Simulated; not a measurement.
# C₂HClF₂Sn: one molecule under many settings

How do the results and run time of C₂HClF₂Sn respond when the settings are drawn wide?

Computed with an electronic-structure code, Gaussian basis. Level: the settings change from run to run.

## 1. The molecule

The structure was relaxed beforehand with PBE0-D4 in a triple-zeta def2 set. Sn takes a core potential in def2 sets; no spin-orbit term is included.

SMILES `C#[C][Sn]([F])([F])[Cl]`, 7 atoms, charge 0, spin multiplicity 1.

Atoms are counted from 1 here; the program's logs count them from 0.

Bond lengths: C1–C2 1.203 Å, C1–H7 1.067 Å, C2–Sn3 2.038 Å, Sn3–F4 1.891 Å, Sn3–F5 1.891 Å, Sn3–Cl6 2.277 Å. Angles: C2–C1–H7 179.8°, C1–C2–Sn3 179.1°, C2–Sn3–F4 110.7°, C2–Sn3–F5 110.7°, C2–Sn3–Cl6 115.3°, F4–Sn3–F5 104.4°, F4–Sn3–Cl6 107.5°, F5–Sn3–Cl6 107.5°.

## 2. r2SCAN50/def2-mTZVP

Options: atoms shaken by 0.08 Å, the search for lower states set to off.

The input, in.yaml:

```yaml
crystal:
  periodic: [false, false, false]
  atoms:
    - {symbol: C, position_ang: [1.427297, -1.520131, 0.791410]}
    - {symbol: C, position_ang: [0.664007, -0.803672, 0.536676]}
    - {symbol: Sn, position_ang: [-0.726444, 0.774343, -0.333172]}
    - {symbol: F, position_ang: [-1.948123, -0.145474, -1.166602]}
    - {symbol: F, position_ang: [0.168965, 1.681897, -1.902911]}
    - {symbol: Cl, position_ang: [-1.421155, 2.213180, 1.187340]}
    - {symbol: H, position_ang: [2.137983, -2.176495, 1.184607]}
basis:
  gaussian: {orbitals: def2-mTZVP}
hamiltonian: {xc: {name: r2SCAN50}}
scf: {lower_state_search: off}
output: {forces: true}
```

The run is started by

```
dft run in.yaml --threads 4 --pin off --events-out ev --progress --plain --max-ram 10444MiB
```

What it wrote, shortened:

```text
Functional definition: r2SCAN50
  name "r2SCAN50"
  cite "Bursch, Neugebauer, Ehlert & Grimme, J. Chem. Phys. 156, 134105 (2022) doi:10.1063/5.0086040"
  cite "Furness, Kaplan, Ning, Perdew & Sun, J. Phys. Chem. Lett. 11, 8208 (2020) doi:10.1021/acs.jpclett.0c02405"
  cite "Furness, Kaplan, Ning, Perdew & Sun, J. Phys. Chem. Lett. 11, 9248 (2020) doi:10.1021/acs.jpclett.0c03077"
  parent r2scan
[...]
1292 factors; integrals over basis functions are off by at most 7.0e-4 eV
[...]
mean field -25873.87740534 eV, -950.8474567022 hartree, gradient 6.8e-6 eV, S^2 0.000000; 0 other end points of the search recorded, 0 dependent functions left out
[...]
reference -25873.87741268 eV, -950.8474569719 hartree; 35, 35 occupied and 102, 102 virtual orbitals, 1292 factors
Total energy: -25873.87741268 eV, -950.8474569719 hartree
Atom 0 at     1.427297    -1.520131     0.791410 Å, force    12.648533   -11.948438     4.961034 eV/Å
Atom 1 at     0.664007    -0.803672     0.536676 Å, force   -14.717646    14.647626    -6.023408 eV/Å
Atom 2 at    -0.726444     0.774343    -0.333172 Å, force     7.476962     0.682042     0.775138 eV/Å
Atom 3 at    -1.948123    -0.145474    -1.166602 Å, force    -4.178750    -2.718592    -2.565542 eV/Å
Atom 4 at     0.168965     1.681897    -1.902911 Å, force    -1.187182    -1.070278     2.295701 eV/Å
Atom 5 at    -1.421155     2.213180     1.187340 Å, force    -0.444239     0.848721     0.671925 eV/Å
Atom 6 at     2.137983    -2.176495     1.184607 Å, force     0.402322    -0.441081    -0.114848 eV/Å
Dipole moment:     0.049429    -0.160675     0.571247 e Å
Checks for a lower state left out: stability, starts, cluster_reference, orbital_swaps, neighbouring_geometries, increment
```

Wall time 2.4 s (4 threads of Arm Neoverse V2, shared host); peak memory 0.28 GiB.

Largest force 21.620 eV/Å, dipole 2.86 D.

## 3. PBE0/x2c-TZVPPall

Set apart from the defaults: atoms shaken by 0.15 Å, a point charge of -1.00 e beside it, the search for lower states set to light.

The input, in.yaml:

```yaml
crystal:
  periodic: [false, false, false]
  atoms:
    - {symbol: C, position_ang: [1.393593, -1.673261, 0.898495]}
    - {symbol: C, position_ang: [0.883079, -0.836349, 0.296571]}
    - {symbol: Sn, position_ang: [-0.445039, 0.430458, -0.205478]}
    - {symbol: F, position_ang: [-2.127449, 0.096629, -1.310034]}
    - {symbol: F, position_ang: [0.186789, 1.955077, -1.840422]}
    - {symbol: Cl, position_ang: [-1.120262, 2.098069, 1.247451]}
    - {symbol: H, position_ang: [1.921790, -2.083668, 1.187775]}
basis:
  gaussian: {orbitals: x2c-TZVPPall, point_charges: [{charge: -1.00, position_ang: [5.980, 0.050, 0.159]}]}
hamiltonian: {xc: {name: PBE0}}
scf: {lower_state_search: light}
output: {forces: true}
```

The command is unchanged.

What it wrote, shortened:

```text
Functional definition: PBE0
  name "PBE0"
  cite "Adamo & Barone, J. Chem. Phys. 110, 6158 (1999) doi:10.1063/1.478522"
  cite "Perdew, Burke & Ernzerhof, Phys. Rev. Lett. 77, 3865 (1996) doi:10.1103/PhysRevLett.77.3865"
  parent pbe
[...]
1703 factors; their error is unknown
[...]
mean field -188142.89371139 eV, -6914.1238160600 hartree, gradient 3.4e-5 eV, S^2 0.000000; 0 other end points of the search recorded, 0 dependent functions left out
[...]
reference -188142.89373788 eV, -6914.1238170332 hartree; 49, 49 occupied and 191, 191 virtual orbitals, 1703 factors
Total energy: -188142.89373788 eV, -6914.1238170332 hartree
Relativity: scalar
Atom 0 at     1.393593    -1.673261     0.898495 Å, force   -23.723891    18.130262   -12.819317 eV/Å
Atom 1 at     0.883079    -0.836349     0.296571 Å, force    -2.001317     2.211949    -2.223241 eV/Å
Atom 2 at    -0.445039     0.430458    -0.205478 Å, force    -3.050073     5.741954    -5.156625 eV/Å
Atom 3 at    -2.127449     0.096629    -1.310034 Å, force     2.035342    -0.164823     1.686571 eV/Å
Atom 4 at     0.186789     1.955077    -1.840422 Å, force    -0.792859    -2.633822     2.657051 eV/Å
Atom 5 at    -1.120262     2.098069     1.247451 Å, force     0.081815    -0.671044    -0.075940 eV/Å
Atom 6 at     1.921790    -2.083668     1.187775 Å, force    27.553209   -22.526806    15.870866 eV/Å
Dipole moment:     0.755997    -1.126581     1.021537 e Å
```

Run time: 5.5 s. Hardware: 4 threads of Arm Neoverse V2, shared host; peak memory 0.88 GiB.

Largest force 38.968 eV/Å, dipole 8.16 D.

## 4. SVWN5/def2-SVPD

The input, in.yaml:

```yaml
crystal:
  periodic: [false, false, false]
  atoms:
    - {symbol: C, position_ang: [1.391114, -1.547462, 0.750055]}
    - {symbol: C, position_ang: [0.637241, -0.716987, 0.314258]}
    - {symbol: Sn, position_ang: [-0.641329, 0.702095, -0.396369]}
    - {symbol: F, position_ang: [-2.150574, -0.101871, -1.204247]}
    - {symbol: F, position_ang: [0.166464, 1.691368, -1.791240]}
    - {symbol: Cl, position_ang: [-1.401719, 2.190516, 1.149430]}
    - {symbol: H, position_ang: [2.060004, -2.285760, 1.132413]}
basis:
  gaussian: {orbitals: def2-SVPD}
hamiltonian: {xc: {name: SVWN5}}
output: {forces: true}
```

Launched as before.

What it wrote, shortened:

```text
Functional definition: SVWN5
  name "SVWN5"
  cite "Dirac, Proc. Camb. Phil. Soc. 26, 376 (1930) doi:10.1017/S0305004100016108"
  cite "Slater, Phys. Rev. 81, 385 (1951) doi:10.1103/PhysRev.81.385"
  cite "Vosko, Wilk & Nusair, Can. J. Phys. 58, 1200 (1980) doi:10.1139/p80-159"
[...]
1401 factors; their error is unknown
[...]
mean field -25766.50675329 eV, -946.9016580178 hartree, gradient 8.2e-5 eV, S^2 0.000000; 0 other end points of the search recorded, 0 dependent functions left out
[...]
reference -25766.50680455 eV, -946.9016599018 hartree; 35, 35 occupied and 118, 118 virtual orbitals, 1401 factors
Total energy: -25766.50680455 eV, -946.9016599018 hartree
Atom 0 at     1.391114    -1.547462     0.750055 Å, force     0.715372    -0.786257     0.419619 eV/Å
Atom 1 at     0.637241    -0.716987     0.314258 Å, force    -1.207928     1.326230    -0.713083 eV/Å
Atom 2 at    -0.641329     0.702095    -0.396369 Å, force     0.539787    -0.455238     0.740060 eV/Å
Atom 3 at    -2.150574    -0.101871    -1.204247 Å, force    -0.702153    -0.359845    -0.383200 eV/Å
Atom 4 at     0.166464     1.691368    -1.791240 Å, force     0.360281     0.462581    -0.652454 eV/Å
Atom 5 at    -1.401719     2.190516     1.149430 Å, force    -0.173998     0.329721     0.320574 eV/Å
Atom 6 at     2.060004    -2.285760     1.132413 Å, force     0.468639    -0.517192     0.268485 eV/Å
Dipole moment:     0.435536    -0.408132     0.471675 e Å
```

It took 1 s on 4 threads of Arm Neoverse V2, shared host.

Largest force 1.930 eV/Å, dipole 3.65 D.

## 5. LC-wPBE/ANO-RCC-VTZP

Options: atoms shaken by 0.03 Å, relativity set to none.

The input, in.yaml:

```yaml
crystal:
  periodic: [false, false, false]
  atoms:
    - {symbol: C, position_ang: [1.385187, -1.486845, 0.814788]}
    - {symbol: C, position_ang: [0.620564, -0.730617, 0.339785]}
    - {symbol: Sn, position_ang: [-0.628206, 0.696812, -0.386863]}
    - {symbol: F, position_ang: [-2.112675, -0.096456, -1.223881]}
    - {symbol: F, position_ang: [0.136774, 1.638310, -1.752278]}
    - {symbol: Cl, position_ang: [-1.408576, 2.175951, 1.138691]}
    - {symbol: H, position_ang: [2.108048, -2.297197, 1.083794]}
basis:
  gaussian: {orbitals: ANO-RCC-VTZP}
hamiltonian: {xc: {name: LC-wPBE}, pseudopotentials: {relativity: none}}
output: {forces: true}
```

Same command.

What it wrote, shortened:

```text
Functional definition: LC-wPBE
  name "LC-wPBE"
  cite "Vydrov & Scuseria, J. Chem. Phys. 125, 234109 (2006) doi:10.1063/1.2409292"
  cite "Heyd & Scuseria, J. Chem. Phys. 120, 7274 (2004) doi:10.1063/1.1668634"
  cite "Ernzerhof & Perdew, J. Chem. Phys. 109, 3313 (1998) doi:10.1063/1.476928"
  cite "Perdew, Burke & Ernzerhof, Phys. Rev. Lett. 77, 3865 (1996) doi:10.1103/PhysRevLett.77.3865"
  parent pbe
[...]
1866 factors; their error is unknown
470 factors; integrals over basis functions are off by at most 5.2e-5 eV
[...]
mean field -179345.08000875 eV, -6590.8101258603 hartree, gradient 3.4e-5 eV, S^2 0.000000; 0 other end points of the search recorded, 0 dependent functions left out
[...]
reference -179345.08000877 eV, -6590.8101258609 hartree; 49, 49 occupied and 187, 187 virtual orbitals, 1866 factors
WARN: the results are in doubt because the basis set is contracted for relativity, which is off
Total energy: -179345.08000877 eV, -6590.8101258609 hartree
Atom 0 at     1.385187    -1.486845     0.814788 Å, force     2.905744    -3.478411     0.885559 eV/Å
Atom 1 at     0.620564    -0.730617     0.339785 Å, force    -5.378318     6.375204    -2.765777 eV/Å
Atom 2 at    -0.628206     0.696812    -0.386863 Å, force     1.909451    -4.340788     2.727081 eV/Å
Atom 3 at    -2.112675    -0.096456    -1.223881 Å, force     0.350502    -0.351172     0.217149 eV/Å
Atom 4 at     0.136774     1.638310    -1.752278 Å, force     1.158449     0.563758    -1.176863 eV/Å
Atom 5 at    -1.408576     2.175951     1.138691 Å, force     0.318799    -0.319266     0.307229 eV/Å
Atom 6 at     2.108048    -2.297197     1.083794 Å, force    -1.264628     1.550675    -0.194377 eV/Å
Dipole moment:     0.465250    -0.365329     0.403203 e Å
In doubt: the basis set is contracted for relativity, which is off
```

Wall time 11 s (4 threads of Arm Neoverse V2, shared host); peak memory 0.86 GiB.

Largest force 8.787 eV/Å, dipole 3.44 D. The log holds a warning on this run.

## 6. MP2/def2-TZVP

This run has atoms shaken by 0.15 Å.

The input, in.yaml:

```yaml
crystal:
  periodic: [false, false, false]
  atoms:
    - {symbol: C, position_ang: [1.174974, -1.492313, 0.859248]}
    - {symbol: C, position_ang: [0.400187, -0.737339, 0.334933]}
    - {symbol: Sn, position_ang: [-0.637420, 0.417307, -0.314929]}
    - {symbol: F, position_ang: [-2.059294, -0.088510, -1.190072]}
    - {symbol: F, position_ang: [0.131995, 1.696532, -1.689751]}
    - {symbol: Cl, position_ang: [-1.676851, 2.383090, 1.180782]}
    - {symbol: H, position_ang: [1.890006, -2.182713, 1.164036]}
basis:
  gaussian: {orbitals: def2-TZVP}
hamiltonian: {xc: {name: HF}}
correlation: {method: mp2}
```

The command is unchanged.

What it wrote:

```text
Functional definition: HF
  name "HF"
  cite "Fock, Z. Phys. 61, 126 (1930) doi:10.1007/BF01340294"
  parent pbe
  exchange = exact_x
  correlation = 0
1542 factors; integrals over basis functions are off by at most 7.1e-4 eV
mean field evaluation 1: about -25793.9427 eV, gradient 5.0e1 eV
mean field evaluation 2: about -25794.2331 eV, gradient 5.0e1 eV
mean field evaluation 4: about -25798.7957 eV, gradient 3.7e0 eV
mean field evaluation 8: about -25798.8621 eV, gradient 4.6e-1 eV
mean field evaluation 16: about -25798.8629 eV, gradient 1.6e-6 eV
mean field -25798.86285081 eV, -948.0907226701 hartree, gradient 1.6e-6 eV, S^2 0.000000; 0 other end points of the search recorded, 0 dependent functions left out
13 core orbitals not correlated: weight in the atoms' cores, before any rotation towards them, 1.000 or more for the frozen orbitals, at most 0.000 for the correlated occupied ones
reference -25798.86285081 eV, -948.0907226701 hartree; 22, 22 occupied and 182, 182 virtual orbitals, 1542 factors
second order -35.30891908 eV of doubles, -0.00000000 eV of singles
Total energy: -25834.17176989 eV, -949.3883015129 hartree
```

Wall time 2.8 s (4 threads of Arm Neoverse V2, shared host); peak memory 0.55 GiB.

## 7. revPBE0/def2-SVPD

Set apart from the defaults: multiplicity 3, restricted open-shell orbitals, high accuracy.

The input, in.yaml:

```yaml
crystal:
  periodic: [false, false, false]
  atoms:
    - {symbol: C, position_ang: [1.391114, -1.547462, 0.750055]}
    - {symbol: C, position_ang: [0.637241, -0.716987, 0.314258]}
    - {symbol: Sn, position_ang: [-0.641329, 0.702095, -0.396369]}
    - {symbol: F, position_ang: [-2.150574, -0.101871, -1.204247]}
    - {symbol: F, position_ang: [0.166464, 1.691368, -1.791240]}
    - {symbol: Cl, position_ang: [-1.401719, 2.190516, 1.149430]}
    - {symbol: H, position_ang: [2.060004, -2.285760, 1.132413]}
basis:
  gaussian: {orbitals: def2-SVPD}
magnetization: {spin_polarized: false, initial_magnetization: 2}
hamiltonian: {xc: {name: revPBE0}}
accuracy: high
output: {forces: true}
```

Same command.

What it wrote, shortened:

```text
Functional definition: revPBE0
  name "revPBE0"
  cite "Zhang & Yang, Phys. Rev. Lett. 80, 890 (1998) doi:10.1103/PhysRevLett.80.890"
  cite "Adamo & Barone, J. Chem. Phys. 110, 6158 (1999) doi:10.1063/1.478522"
  cite "Perdew, Burke & Ernzerhof, Phys. Rev. Lett. 77, 3865 (1996) doi:10.1103/PhysRevLett.77.3865"
[...]
3100 factors; integrals over basis functions are off by at most 3.4e-9 eV
[...]
mean field -25859.54293781 eV, -950.3206747367 hartree, gradient 1.8e-8 eV, S^2 2.000000; 8 other end points of the search recorded, 0 dependent functions left out
[...]
reference -25859.54294234 eV, -950.3206749033 hartree; 36, 34 occupied and 117, 119 virtual orbitals, 3100 factors
Total energy: -25859.54294234 eV, -950.3206749033 hartree
Atom 0 at     1.391114    -1.547462     0.750055 Å, force     7.619391    -8.402188     4.365388 eV/Å
Atom 1 at     0.637241    -0.716987     0.314258 Å, force    -7.650299     8.450516    -4.313313 eV/Å
Atom 2 at    -0.641329     0.702095    -0.396369 Å, force     0.724462    -0.585635     1.028575 eV/Å
Atom 3 at    -2.150574    -0.101871    -1.204247 Å, force    -1.014010    -0.480236    -0.686931 eV/Å
Atom 4 at     0.166464     1.691368    -1.791240 Å, force     0.442462     0.645263    -1.058483 eV/Å
Atom 5 at    -1.401719     2.190516     1.149430 Å, force    -0.259227     0.521716     0.585072 eV/Å
Atom 6 at     2.060004    -2.285760     1.132413 Å, force     0.137221    -0.149435     0.079692 eV/Å
Dipole moment:     0.557762    -0.552583     0.515281 e Å
```

Wall time 2 min (4 threads of Arm Neoverse V2, shared host); peak memory 1.3 GiB.

Largest force 12.188 eV/Å, dipole 4.51 D.

## 8. HSE06/STO-3G

This run has unrestricted orbitals, a grid of angular degree 11, finite nuclei.

in.yaml, as its differences from that of step 7:

```diff
@@ -11,6 +11,4 @@
 basis:
-  gaussian: {orbitals: def2-SVPD}
-magnetization: {spin_polarized: false, initial_magnetization: 2}
-hamiltonian: {xc: {name: revPBE0}}
-accuracy: high
-output: {forces: true}
+  gaussian: {orbitals: STO-3G, final_grid: {core_spheres: 5, valence_spheres: 4, degree: 11}, nuclear_model: gaussian}
+magnetization: {spin_polarized: true, initial_magnetization: 0}
+hamiltonian: {xc: {name: HSE06}}
```

The command is unchanged.

What it wrote, shortened:

```text
Functional definition: HSE06
  name "HSE06"
  cite "Heyd, Scuseria & Ernzerhof, J. Chem. Phys. 118, 8207 (2003) doi:10.1063/1.1564060"
  cite "Krukau, Vydrov, Izmaylov & Scuseria, J. Chem. Phys. 125, 224106 (2006) doi:10.1063/1.2404663"
  cite "Heyd & Scuseria, J. Chem. Phys. 120, 7274 (2004) doi:10.1063/1.1668634"
  cite "Ernzerhof & Perdew, J. Chem. Phys. 109, 3313 (1998) doi:10.1063/1.476928"
  cite "Perdew, Burke & Ernzerhof, Phys. Rev. Lett. 77, 3865 (1996) doi:10.1103/PhysRevLett.77.3865"
  parent pbe
[...]
  # The whole range is PBE's own exchange, as in plane waves. The composition of these papers is wPBEh.
[...]
757 factors; integrals over basis functions are off by at most 3.3e-5 eV
78 factors; integrals over basis functions are off by at most 1.9e-7 eV
[...]
mean field -182112.02422415 eV, -6692.4934502740 hartree, gradient 1.1e-5 eV, S^2 0.000000; 0 other end points of the search recorded, 0 dependent functions left out
reference -182112.02425496 eV, -6692.4934514063 hartree; 49, 49 occupied and 8, 8 virtual orbitals, 757 factors
Total energy: -182112.02425496 eV, -6692.4934514063 hartree
```

It took 0.85 s on 4 threads of Arm Neoverse V2, shared host.

⟨S²⟩ 0.000.

## 9. r2SCANh/def2-TZVPP

This run has finite nuclei, high accuracy.

in.yaml, as its differences from that of step 8:

```diff
@@ -11,4 +11,4 @@
 basis:
-  gaussian: {orbitals: STO-3G, final_grid: {core_spheres: 5, valence_spheres: 4, degree: 11}, nuclear_model: gaussian}
-magnetization: {spin_polarized: true, initial_magnetization: 0}
-hamiltonian: {xc: {name: HSE06}}
+  gaussian: {orbitals: def2-TZVPP, nuclear_model: gaussian}
+hamiltonian: {xc: {name: r2SCANh}}
+accuracy: high
```

Launched as before.

What it wrote, shortened:

```text
Functional definition: r2SCANh
  name "r2SCANh"
  cite "Bursch, Neugebauer, Ehlert & Grimme, J. Chem. Phys. 156, 134105 (2022) doi:10.1063/5.0086040"
  cite "Furness, Kaplan, Ning, Perdew & Sun, J. Phys. Chem. Lett. 11, 8208 (2020) doi:10.1021/acs.jpclett.0c02405"
  cite "Furness, Kaplan, Ning, Perdew & Sun, J. Phys. Chem. Lett. 11, 9248 (2020) doi:10.1021/acs.jpclett.0c03077"
  parent r2scan
[...]
3793 factors; integrals over basis functions are off by at most 1.4e-7 eV
[...]
mean field -25879.86140085 eV, -951.0673644810 hartree, gradient 9.1e-8 eV, S^2 0.000000; 0 other end points of the search recorded, 0 dependent functions left out
reference -25879.86140199 eV, -951.0673645230 hartree; 35, 35 occupied and 195, 195 virtual orbitals, 3793 factors
Total energy: -25879.86140199 eV, -951.0673645230 hartree
```

Wall time 17 s (4 threads of Arm Neoverse V2, shared host); peak memory 1.5 GiB.

## 10. LC-wPBE/def2-SVPD

This run has finite nuclei, relativity set to scalar.

in.yaml, as its differences from that of step 9:

```diff
@@ -11,4 +11,4 @@
 basis:
-  gaussian: {orbitals: def2-TZVPP, nuclear_model: gaussian}
-hamiltonian: {xc: {name: r2SCANh}}
-accuracy: high
+  gaussian: {orbitals: def2-SVPD, nuclear_model: gaussian}
+hamiltonian: {xc: {name: LC-wPBE}, pseudopotentials: {relativity: scalar}}
+output: {forces: true}
```

Launched as before.

What it wrote, shortened:

```text
Functional definition: LC-wPBE
  name "LC-wPBE"
  cite "Vydrov & Scuseria, J. Chem. Phys. 125, 234109 (2006) doi:10.1063/1.2409292"
  cite "Heyd & Scuseria, J. Chem. Phys. 120, 7274 (2004) doi:10.1063/1.1668634"
  cite "Ernzerhof & Perdew, J. Chem. Phys. 109, 3313 (1998) doi:10.1063/1.476928"
  cite "Perdew, Burke & Ernzerhof, Phys. Rev. Lett. 77, 3865 (1996) doi:10.1103/PhysRevLett.77.3865"
  parent pbe
[...]
1401 factors; their error is unknown
597 factors; integrals over basis functions are off by at most 3.7e-5 eV
[...]
mean field -25901.44115423 eV, -951.8604057904 hartree, gradient 1.1e-5 eV, S^2 0.000000; 0 other end points of the search recorded, 0 dependent functions left out
[...]
reference -25901.44115423 eV, -951.8604057907 hartree; 35, 35 occupied and 118, 118 virtual orbitals, 1401 factors
Total energy: -25901.44115423 eV, -951.8604057907 hartree
Relativity: scalar
Atom 0 at     1.391114    -1.547462     0.750055 Å, force    -0.029630     0.031947    -0.018432 eV/Å
Atom 1 at     0.637241    -0.716987     0.314258 Å, force    -0.236206     0.265078    -0.123126 eV/Å
Atom 2 at    -0.641329     0.702095    -0.396369 Å, force     0.397620    -0.295895     0.665617 eV/Å
Atom 3 at    -2.150574    -0.101871    -1.204247 Å, force    -0.592830    -0.299760    -0.306088 eV/Å
Atom 4 at     0.166464     1.691368    -1.791240 Å, force     0.305682     0.395834    -0.533816 eV/Å
Atom 5 at    -1.401719     2.190516     1.149430 Å, force    -0.091327     0.174936     0.174010 eV/Å
Atom 6 at     2.060004    -2.285760     1.132413 Å, force     0.246692    -0.272140     0.141835 eV/Å
Dipole moment:     0.451169    -0.429553     0.467956 e Å
```

Wall time 2.4 s (4 threads of Arm Neoverse V2, shared host); peak memory 0.33 GiB.

Largest force 0.830 eV/Å, dipole 3.74 D.

## 11. All runs side by side

| level | charge | multiplicity | geometry | functions | energy (eV) | time |
| --- | --- | --- | --- | --- | --- | --- |
| r2SCAN50/def2-mTZVP | 0 | 1 | shaken | 137 | -25873.877 | 2.4 s |
| PBE0/x2c-TZVPPall | 0 | 1 | shaken, point charge | 240 | -188142.894 | 5.5 s |
| SVWN5/def2-SVPD | 0 | 1 | relaxed | 153 | -25766.507 | 1 s |
| LC-wPBE/ANO-RCC-VTZP | 0 | 1 | shaken | 236 | -179345.080 | 11 s |
| MP2/def2-TZVP | 0 | 1 | shaken | 217 | -25834.172 | 2.8 s |
| revPBE0/def2-SVPD | 0 | 3 | relaxed | 153 | -25859.543 | 2 min |
| HSE06/STO-3G | 0 | 1 | relaxed | 57 | -182112.024 | 0.85 s |
| r2SCANh/def2-TZVPP | 0 | 1 | relaxed | 230 | -25879.861 | 17 s |
| LC-wPBE/def2-SVPD | 0 | 1 | relaxed | 153 | -25901.441 | 2.4 s |

## 12. What came out

| quantity | value |
| --- | --- |
| runs | 9 |
| quickest | HSE06/STO-3G, 0.85 s |
| slowest | revPBE0/def2-SVPD, 2 min |
| spread of total energies, same state and geometry | 156345.5 eV |
| dipole, same state and geometry | 3.65 to 3.74 D |

What this shows: revPBE0/def2-SVPD took 143 times as long as HSE06/STO-3G. The jobs differ in tasks and options as well as level. The totals spread over 156346 eV; they can't be compared across methods or bases. Some of these runs are scalar-relativistic and others not, which shifts the totals of all-electron atoms past neon by several eV an atom and more; core potentials, where a basis has them, take the core out of the total altogether. At the PBE0-D4/def2-TZVP geometry and in the same state, the sound runs without point charges leave forces up to 1.93 eV/Å (SVWN5/def2-SVPD), against 21.6 eV/Å where the atoms were moved.
